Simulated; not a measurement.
# EuAgAs (P6_3/mmc): Li as an interstitial

Aim: put Li as an interstitial into a supercell of EuAgAs (P6_3/mmc) with 18 atoms, relax the atoms and find what it costs and how the neighbours respond.

Method: DFT PBEsol, scalar-relativistic, plane waves, PAW.

## (1) The starting structure

The cell holds 19 atoms (Ag6As6Eu6Li): a = 7.736 Å, b = 7.736 Å, c = 7.761 Å, α = 90.00°, β = 90.00°, γ = 120.00°.

As a file:

```cif
data_structure
_symmetry_space_group_name_H-M 'P 1'
_symmetry_Int_Tables_number 1
_cell_length_a 7.7358
_cell_length_b 7.7358
_cell_length_c 7.7610
_cell_angle_alpha 90.000
_cell_angle_beta 90.000
_cell_angle_gamma 120.000
_cell_volume 402.21
loop_
_atom_site_label
_atom_site_type_symbol
_atom_site_fract_x
_atom_site_fract_y
_atom_site_fract_z
_atom_site_occupancy
Eu1 Eu 0.34763 0.67550 0.99803 1
Eu2 Eu 0.66667 0.33333 0.00000 1
Eu3 Eu 0.99826 0.99052 0.00337 1
Eu4 Eu 0.33333 0.66667 0.50000 1
Eu5 Eu 0.66667 0.33333 0.50000 1
Eu6 Eu 0.00000 0.00000 0.50000 1
Ag1 Ag 0.32730 0.99092 0.25012 1
Ag2 Ag 0.66667 0.66667 0.25000 1
Ag3 Ag 0.00000 0.33333 0.25000 1
Ag4 Ag 0.33333 0.33333 0.75000 1
Ag5 Ag 0.66667 0.00000 0.75000 1
Ag6 Ag 0.98537 0.65972 0.75033 1
As1 As 0.34535 0.00327 0.74542 1
As2 As 0.66667 0.66667 0.75000 1
As3 As 0.00000 0.33333 0.75000 1
As4 As 0.33333 0.33333 0.25000 1
As5 As 0.66667 0.00000 0.25000 1
As6 As 0.99935 0.67455 0.25557 1
Li1 Li 0.16968 0.82918 0.00458 1
```

The host was relaxed before at PBEsol: a = 4.466 Å, b = 4.466 Å, c = 7.761 Å, α = 90.00°, β = 90.00°, γ = 120.00° (conventional cell), 22.345 Å³/atom.

Places, in fractions of the supercell: Li as an interstitial at (0.167, 0.833, 0.000). Its neighbours start displaced at random, with a spread of 0.05 Å in each coordinate.

## (2) The perfect crystal in the supercell of 18 atoms

input.yaml reads:

```yaml
crystal:
  lattice:
    - [0.0, 7.7357791802, 0.0]
    - [6.6993812881, -3.8678895901, 0.0]
    - [0.0, 0.0, -7.7609525399]
  atoms:
    - { symbol: Eu, position: [0.3333333333, 0.6666666667, 1.0], spin: 7.47 }
    - { symbol: Eu, position: [0.6666666667, 0.3333333333, 1.0], spin: 7.47 }
    - { symbol: Eu, position: [0.0, 0.0, 1.0], spin: 7.47 }
    - { symbol: Eu, position: [0.3333333333, 0.6666666667, 0.5], spin: 7.47 }
    - { symbol: Eu, position: [0.6666666667, 0.3333333333, 0.5], spin: 7.47 }
    - { symbol: Eu, position: [0.0, 0.0, 0.5], spin: 7.47 }
    - { symbol: Ag, position: [0.3333333333, 0.0, 0.25] }
    - { symbol: Ag, position: [0.6666666667, 0.6666666667, 0.25] }
    - { symbol: Ag, position: [0.0, 0.3333333333, 0.25] }
    - { symbol: Ag, position: [0.3333333333, 0.3333333333, 0.75] }
    - { symbol: Ag, position: [0.6666666667, 1.0, 0.75] }
    - { symbol: Ag, position: [0.0, 0.6666666667, 0.75] }
    - { symbol: As, position: [0.3333333333, 0.0, 0.75] }
    - { symbol: As, position: [0.6666666667, 0.6666666667, 0.75] }
    - { symbol: As, position: [0.0, 0.3333333333, 0.75] }
    - { symbol: As, position: [0.3333333333, 0.3333333333, 0.25] }
    - { symbol: As, position: [0.6666666667, 1.0, 0.25] }
    - { symbol: As, position: [0.0, 0.6666666667, 0.25] }
basis:
  ecutwfc: 420
  xc_grid: 2
kpoints:
  mp_grid: { grid: [3, 3, 3], shift: [0.0, 0.0, 0.0] }
hamiltonian:
  xc: pbesol
scf:
  occupations: { method: gaussian, width: 0.05 }
  lower_state_search: "off"
output:
  forces: true
  stress: true
  eigenvalues: true
  populations: true
  write_density: true
  write_potential: true
  elf: true
  volumetric_format: npy
magnetization:
  spin_polarized: true
```

Started as:

```
$ dft run input.yaml --threads 8 --pin off --max-ram 14336MiB --backend cpu --events-out ev --progress --plain --runs-dir out
```

What it wrote:

```text
Warning: RAYON_NUM_THREADS=8 ignored (pool sized by the plan → 8); use --threads N
Eu: projections on atomic orbitals take those of the free atom [Kr 4d10] 4f7 5s2 5p6 5d0 6s2, of charge +0.00 (hamiltonian.pseudopotentials.projection_atoms); the dataset's partial waves leave at most 1.0e-3 of an orbital's norm unspanned inside its sphere
Engine: dft, aarch64-unknown-linux-gnu
Pseudopotentials: kind: paw
Pseudopotential: Eu, paw, valence charge 17, recommended cutoff 420 eV (normal), Eu.paw
Pseudopotential: Ag, paw, valence charge 19, recommended cutoff 420 eV (normal), Ag.paw
Pseudopotential: As, paw, valence charge 15, recommended cutoff 420 eV (normal), As.paw
Functional definition: PBEsol
  exchange = pbesol_x
  correlation = pbesol_c
Crystal: 18 atoms, lattice volume = 402.211 Å³
Basis set: ecut = 420 eV, 7831 PW (Γ), exchange–correlation on 108×108×108 points (8 copies of the dense FFT grid, shifted against one another)
Bands: 211, of which v1, the nominal top of the filled ones, is band 153 counted from 1 (152 counted from 0)
Symmetry: 72 space group operations
Space group: P63/mmc (ITA 194), of the structure as read, at distance tolerance 7.4e-5 Å
Magnetic group: BNS 194.263 (UNI 1493), of the structure as read, at distance tolerance 7.4e-5 Å
k-points: 6 of 27
Non-local potential: Eu, projectors of the file, l = 0: 3, l = 1: 2, l = 2: 2, l = 3: 3
Non-local potential: Ag, projectors of the file, l = 0: 3, l = 1: 2, l = 2: 2, l = 3: 1
Non-local potential: As, projectors of the file, l = 0: 2, l = 1: 2, l = 2: 3, l = 3: 1
PAW form: soft (Blöchl's): semilocal exchange-correlation on the pseudo side does not see the compensation charge
PAW frozen core: Eu, regenerated for the run's functional, and the local potential with it (the file was generated under x = pbe(κ = 0.804, μ = 0.2195149727645171), c = pbe(β = 0.06672455060314922))
PAW frozen core: Ag, regenerated for the run's functional, and the local potential with it (the file was generated under x = pbe(κ = 0.804, μ = 0.2195149727645171), c = pbe(β = 0.06672455060314922))
PAW frozen core: As, regenerated for the run's functional, and the local potential with it (the file was generated under x = pbe(κ = 0.804, μ = 0.2195149727645171), c = pbe(β = 0.06672455060314922))
PAW one-centre angular grid: Eu, 590 points (default); XC on 64 Gauss nodes
PAW one-centre angular grid: Ag, 590 points (default); XC on 64 Gauss nodes
PAW one-centre angular grid: As, 590 points (default); XC on 64 Gauss nodes
Initial density: superposition of atomic densities (chi_scale 0.1, normalization cell)
Starting moments: Σ|m| = 44.82 μB on 6 of 18 sites
Initial wavefunctions: pseudopotential atomic-orbital guess
Functional: x = pbesol(κ = 0.804, μ = 0.12345679012345678), c = pbesol(β = 0.046)
SCF iter   1: F=—  HF=-126008.449385 eV  |F-HF|=—  |Δ(HF+E_count)|=         —  Δρ=2.43e-1 (↑2.43e-1 ↓1.80e-1)  dr2=5.57e1  dr2_m=1.58e2  M=42.445 μB ∫|m|=45.049 μB  β_m=1.00  ethr=3.10e-3  ⟨swp⟩=5.3  Hψ=7850  notcnv=0  defer=78
preconditioner: auto → Resta (q_TF=auto, 2.607 Å⁻¹)  ε∞=8.4  [insulator: Δε(μ)=0.092 eV  Ē_g=9.308 eV  σ=0.050 eV  W_gap=0.61  n_scr=120 (ndim 8)  ℏωp=25.3 eV  f_vac=0.000  D(μ)=4.34/eV (n_scr^D=20)  ε∞_Penn≈8.4]
spin=Collinear: Resta preconditioning applied to the charge; magnetization (m = ρ↑ − ρ↓) channel mixes plain (no charge-response kernel on spin).
SCF iter   2: F=—  HF=-125968.666227 eV  |F-HF|=—  |Δ(HF+E_count)|=    3.98e1  Δρ=3.45e-2 (↑3.45e-2 ↓2.37e-2)  dr2=5.42e0  dr2_m=2.37e0  M=42.038 μB ∫|m|=43.327 μB  β_m=1.00  ethr=3.10e-3  ⟨swp⟩=3.3  Hψ=6355  notcnv=0  defer=359
preconditioner: auto → Kerker (q_TF=auto, 2.607 Å⁻¹)  [metal: Δε(μ)=0.069 eV  Ē_g=9.889 eV  σ=0.050 eV  W_gap=0.50  n_scr=120 (ndim 8)  ℏωp=25.3 eV  f_vac=0.000  D(μ)=1.21/eV (n_scr^D=0)]
spin=Collinear: Kerker preconditioning applied to the charge; magnetization (m = ρ↑ − ρ↓) channel mixes plain (no charge-response kernel on spin).
SCF iter   3: F=—  HF=-125985.460615 eV  |F-HF|=—  |Δ(HF+E_count)|=    1.68e1  Δρ=9.42e-3 (↑9.42e-3 ↓8.04e-3)  dr2=1.25e0  dr2_m=3.57e-2  M=41.964 μB ∫|m|=42.892 μB  β_m=1.00  ethr=1.77e-3  ⟨swp⟩=2.9  Hψ=4355  notcnv=0  defer=358
SCF iter   4: F=—  HF=-125998.454396 eV  |F-HF|=—  |Δ(HF+E_count)|=    1.30e1  Δρ=9.91e-3 (↑9.91e-3 ↓4.67e-3)  dr2=3.80e-1  dr2_m=1.25e-1  M=41.926 μB ∫|m|=42.676 μB  β_m=0.30  ethr=4.08e-4  ⟨swp⟩=4.7  Hψ=5146  notcnv=0  defer=359
Mixer restart at iter 4: flushing history
spin-set hold released at iteration 4 (site moments contracting): the magnetisation degrees of freedom join the quasi-Newton model from the next iteration; the mixer history was flushed
SCF iter   5: F=—  HF=-126006.010055 eV  |F-HF|=—  |Δ(HF+E_count)|=    7.56e0  Δρ=4.87e-3 (↑2.54e-3 ↓4.87e-3)  dr2=1.58e-1  dr2_m=1.49e-2  M=41.952 μB ∫|m|=42.786 μB  β_m=0.65  ethr=1.24e-4  ⟨swp⟩=2.2  Hψ=4667  notcnv=0  defer=359
SCF iter   6: F=—  HF=-126017.930331 eV  |F-HF|=—  |Δ(HF+E_count)|=    1.19e1  Δρ=1.74e-1 (↑1.74e-1 ↓9.55e-3)  dr2=1.09e2  dr2_m=2.84e1  M=35.141 μB ∫|m|=35.505 μB  β_m=0.38  ethr=5.16e-5  ⟨swp⟩=7.8  Hψ=7937  notcnv=0  defer=378  recentre
SCF iter   7: F=—  HF=-126012.863113 eV  |F-HF|=—  |Δ(HF+E_count)|=    5.07e0  Δρ=5.84e-3 (↑5.84e-3 ↓3.19e-3)  dr2=2.46e-1  dr2_m=1.56e-2  M=41.962 μB ∫|m|=42.752 μB  β_m=0.45  ethr=5.16e-5  ⟨swp⟩=7.7  Hψ=8502  notcnv=0  defer=356
SCF iter   8: F=—  HF=-126012.858071 eV  |F-HF|=—  |Δ(HF+E_count)|=   5.04e-3  Δρ=1.43e-3 (↑8.48e-4 ↓1.43e-3)  dr2=6.00e-3  dr2_m=3.72e-3  M=41.926 μB ∫|m|=42.657 μB  β_m=0.72  ethr=5.16e-5  ⟨swp⟩=4.2  Hψ=4504  notcnv=0  defer=367
SCF iter   9: F=—  HF=-126012.861725 eV  |F-HF|=—  |Δ(HF+E_count)|=   3.65e-3  Δρ=8.26e-4 (↑8.26e-4 ↓4.15e-4)  dr2=1.32e-3  dr2_m=1.28e-3  M=41.926 μB ∫|m|=42.676 μB  β_m=0.80  ethr=1.96e-6  ⟨swp⟩=2.8  Hψ=4240  notcnv=0  defer=364
SCF iter  10: F=—  HF=-126012.862409 eV  |F-HF|=—  |Δ(HF+E_count)|=   6.84e-4  Δρ=1.11e-3 (↑1.11e-3 ↓1.27e-4)  dr2=4.42e-3  dr2_m=1.13e-3  M=41.926 μB ∫|m|=42.687 μB  β_m=0.90  ethr=4.31e-7  ⟨swp⟩=2.5  Hψ=4027  notcnv=0  defer=364
SCF iter  11: F=—  HF=-126012.862358 eV  |F-HF|=—  |Δ(HF+E_count)|=   5.11e-5  Δρ=9.06e-4 (↑9.06e-4 ↓7.62e-5)  dr2=3.17e-3  dr2_m=7.37e-4  M=41.926 μB ∫|m|=42.694 μB  β_m=0.79  ethr=4.31e-7  ⟨swp⟩=1.4  Hψ=2283  notcnv=0  defer=364
SCF iter  12: F=—  HF=-126012.862066 eV  |F-HF|=—  |Δ(HF+E_count)|=   2.92e-4  Δρ=5.05e-4 (↑5.05e-4 ↓5.61e-5)  dr2=1.03e-3  dr2_m=2.37e-4  M=41.926 μB ∫|m|=42.699 μB  β_m=0.57  ethr=4.31e-7  ⟨swp⟩=1.6  Hψ=2322  notcnv=0  defer=364
SCF iter  13: F=—  HF=-126012.862017 eV  |F-HF|=—  |Δ(HF+E_count)|=   4.90e-5  Δρ=2.82e-4 (↑2.82e-4 ↓3.65e-5)  dr2=3.27e-4  dr2_m=7.73e-5  M=41.926 μB ∫|m|=42.701 μB  β_m=0.50  ethr=3.37e-7  ⟨swp⟩=1.2  Hψ=2199  notcnv=0  defer=364
SCF iter  14: F=—  HF=-126012.862028 eV  |F-HF|=—  |Δ(HF+E_count)|=   1.08e-5  Δρ=8.44e-6 (↑8.44e-6 ↓7.41e-6)  dr2=1.07e-6  dr2_m=7.48e-8  M=41.926 μB ∫|m|=42.700 μB  β_m=0.64  ethr=1.07e-7  ⟨swp⟩=1.9  Hψ=2531  notcnv=0  defer=364
SCF iter  15: F=—  HF=-126012.861982 eV  |F-HF|=—  |Δ(HF+E_count)|=   4.56e-5  Δρ=4.09e-6 (↑4.09e-6 ↓3.92e-6)  dr2=3.46e-7  dr2_m=1.42e-8  M=41.926 μB ∫|m|=42.700 μB  β_m=0.82  ethr=3.51e-10  ⟨swp⟩=2.4  Hψ=4400  notcnv=0  defer=364
SCF iter  16: F=-126012.861982 eV  HF=-126012.861982 eV  |F-HF|=1.13e-8  |Δ(HF+E_count)|=   4.89e-9  Δρ=1.55e-6 (↑1.55e-6 ↓8.64e-7)  dr2=1.47e-8  dr2_m=3.36e-9  M=41.926 μB ∫|m|=42.700 μB  ethr=3.27e-11  ⟨swp⟩=15.6  Hψ=21957  notcnv=0
SCF 1 converged in 16 iterations: F = -126012.861982 eV  dr2 = 1.47e-8
SCF converged after 16 iterations
Magnetization: 41.9263 μB (173.9632 up, 132.0368 down)
Absolute magnetization: 42.7160 μB (∫|ρ↑−ρ↓|, with the PAW one-centre terms)
Spin contamination: 0.1514 ħ² per cell (⟨S²⟩ above its minimum at these occupations)
Per-site moments (μB) at R_I (Å): [(6.791943161685937, 1.3311462683006636), (6.791943161685937, 1.3311462683006636), (6.791943161685937, 1.3311462683006636), (6.791943161685936, 1.3311462683006636), (6.791943161685934, 1.3311462683006636), (6.7919431616859365, 1.3311462683006636), (0.006304593951446405, 1.0636696372759156), (0.006304593951446313, 1.0636696372759156), (0.00630459395144641, 1.0636696372759156), (0.006304593951446553, 1.0636696372759156), (0.006304593951446603, 1.0636696372759156), (0.006304593951446689, 1.0636696372759156), (-0.048424129915162525, 1.0636696372759156), (-0.0484241299151626, 1.0636696372759156), (-0.048424129915162546, 1.0636696372759156), (-0.0484241299151632, 1.0636696372759156), (-0.04842412991516325, 1.0636696372759156), (-0.04842412991516304, 1.0636696372759156)]
Free energy (F): -126012.861982 eV
Harris-Foulkes:  -126012.861982 eV  (|F-HF|=1.13e-8)
Internal energy: -126012.859964 eV  (E = F + TS)
E sigma→0 (E₀):  -126012.860973 eV
Entropy (-TS):   -0.002018 eV (-0.112 meV/atom)
Fermi energy:    13.975820 eV
--- Per-component energies (eV) ---
  E_band       = -2740.761764
  E_kinetic    = 5922.357269
  E_local      = -36134.736829  (includes V_loc(G=0)·N_el)
  E_nonlocal   = -684.475195
  E_hartree    = 16842.981715
  E_xc         = -2646.122479
  E_vxc        = -3117.607244  (∫ρ·V_xc dr)
  E_paw        = -71479.951323  (= ΣΔE_a)
  E_vpaw       = -2412.259449  (= ΣTr[D̂ρ^β])
  E_aug_tail   = 0.001810  (compensation charges beyond the density's cutoff)
  E_ewald      = -37844.170924
  E_core_change = 11.255993  (= ΣΔE_core)
  E_smearing   = -0.002018  (= −TS)
  E_closure    = -0.000000  (closes the sum)
  Σ components = -126012.861982   (vs F -126012.861982, Δ=0.00e0)
--- Forces (eV/Å), atoms counted from 1 ---
  atom   1  Eu     0.00000000     0.00000000     0.00000000
  atom   2  Eu    -0.00000000    -0.00000000    -0.00000000
  atom   3  Eu     0.00000000     0.00000000     0.00000000
  atom   4  Eu    -0.00000000     0.00000000     0.00000000
  atom   5  Eu    -0.00000000    -0.00000000     0.00000000
  atom   6  Eu    -0.00000000     0.00000000     0.00000000
  atom   7  Ag     0.00000000     0.00000000    -0.00000000
  atom   8  Ag     0.00000000     0.00000000    -0.00000000
  atom   9  Ag    -0.00000000     0.00000000    -0.00000000
  atom  10  Ag     0.00000000    -0.00000000    -0.00000000
  atom  11  Ag    -0.00000000    -0.00000000    -0.00000000
  atom  12  Ag     0.00000000    -0.00000000    -0.00000000
  atom  13  As    -0.00000000     0.00000000     0.00000000
  atom  14  As    -0.00000000     0.00000000    -0.00000000
  atom  15  As    -0.00000000     0.00000000     0.00000000
  atom  16  As     0.00000000    -0.00000000    -0.00000000
  atom  17  As     0.00000000    -0.00000000     0.00000000
  atom  18  As     0.00000000    -0.00000000    -0.00000000
  max |Σ_I F_I| component: 1.70e-17 eV/Å
--- Stress (GPa, compression-positive) ---
        0.040362      -0.000000       0.000000
        0.000000       0.040362       0.000000
       -0.000000      -0.000000      -0.010519
  P = ⅓ Tr σ = 0.0234 GPa (0.234 kbar)
--- Band table (eV; the first three rows and the last of 12) ---
  k-point 0 ↑: bands = ["-78.8670", "-78.8670", "-78.8670", "-78.8670", "-78.8670", "-78.8670", "-42.3855", "-42.3855", "-42.3855", "-42.3855", "-42.3854", "-42.3854", "-42.3854", "-42.3854", "-42.3852", "-42.3852", "-42.3852", "-42.3852", "-42.3400", "-42.3398", "-42.3398", "-42.3398", "-42.3398", "-42.3398", "-27.3384", "-27.3339", "-27.3339", "-27.3249", "-27.3215", "-27.3215", "-21.6078", "-21.6078", "-21.6078", "-21.6078", "-21.6078", "-21.6078", "-21.6077", "-21.6077", "-21.6072", "-21.6072", "-21.6071", "-21.6071", "-21.5567", "-21.5567", "-21.5567", "-21.5567", "-21.5567", "-21.5567", "-21.5567", "-21.5567", "-21.5566", "-21.5566", "-21.5565", "-21.5565", "-21.5410", "-21.5410", "-21.5404", "-21.5404", "-21.5404", "-21.5404", "-6.3984", "-6.3371", "-6.3371", "-6.1851", "-6.1851", "-6.1851", "-6.1851", "-6.1313", "-6.1313", "-6.1313", "-6.1313", "-6.0910", "-6.0910", "-6.0604", "-6.0567", "-6.0567", "-6.0478", "-6.0478", "2.1126", "2.8370", "2.9867", "2.9867", "2.9867", "2.9867", "7.5421", "7.5421", "7.7823", "7.7823", "8.0904", "8.0904", "8.0904", "8.0904", "8.2882", "8.2882", "8.3607", "8.3607", "8.3607", "8.3607", "8.4157", "8.4157", "8.4455", "8.4455", "8.4583", "8.4583", "8.4841", "8.7148", "8.7148", "8.7227", "8.7227", "9.0169", "9.0169", "9.0169", "9.0169", "9.0990", "9.2220", "9.3862", "9.3862", "9.4846", "9.4846", "9.4846", "9.4846", "11.0405", "11.0405", "11.9123", "11.9123", "11.9123", "11.9123", "12.5496", "12.5536", "12.5536", "13.1371", "13.1371", "13.3790", "13.4828", "13.6157", "13.6157", "13.6157", "13.6157", "13.6238", "13.6238", "13.6256", "13.6343", "13.6343", "13.6400", "13.6708", "13.6708", "13.6708", "13.6708", "13.6786", "13.6786", "13.6786", "13.6786", "13.6827", "13.6827", "13.6926", "13.6926", "13.7240", "13.7240", "13.7314", "13.7314", "13.7401", "13.7401", "13.7456", "13.7456", "13.7456", "13.7456", "13.7476", "13.7476", "13.7500", "13.7528", "13.7692", "13.7692", "14.1559", "14.4963", "14.6036", "14.6036", "14.8390", "14.9616", "14.9616", "15.4252", "15.4252", "15.4252", "15.4252", "15.8582", "15.8582", "15.9474", "15.9474", "15.9474", "15.9474", "15.9474", "15.9474", "17.2219", "17.2219", "17.5881", "17.5881", "17.5881", "17.5881", "17.7975", "17.7975", "18.5418", "18.5854", "18.5854", "18.8427", "18.8427", "18.8427", "18.8427", "19.1488", "19.1488", "19.1876", "19.7781", "19.7781"]
[... 3 lines left out ...]
--- Löwdin populations: 18 sites ---
  site symbol       q [e]    m [muB]
     0     Eu     17.0791     7.0561
     1     Eu     17.0791     7.0561
     2     Eu     17.0791     7.0561
     3     Eu     17.0791     7.0561
     4     Eu     17.0791     7.0561
     5     Eu     17.0791     7.0561
     6     Ag     18.3283     0.0070
     7     Ag     18.3283     0.0070
     8     Ag     18.3283     0.0070
     9     Ag     18.3283     0.0070
    10     Ag     18.3283     0.0070
    11     Ag     18.3283     0.0070
    12     As     15.4569    -0.0937
    13     As     15.4569    -0.0937
    14     As     15.4569    -0.0937
    15     As     15.4569    -0.0937
    16     As     15.4569    -0.0937
    17     As     15.4569    -0.0937
  spilling = 0.002661 (of n_electrons = 306.000000)
```

Run time: 20 s. Hardware: 8 threads of Arm Neoverse V2, shared host; peak memory 2.9 GiB.

Result: volume 22.345 Å³/atom, pressure 0.02 GPa, no gap, spin moments in the atoms' spheres Eu 6.79 μB.

[end of part 1 of 2]
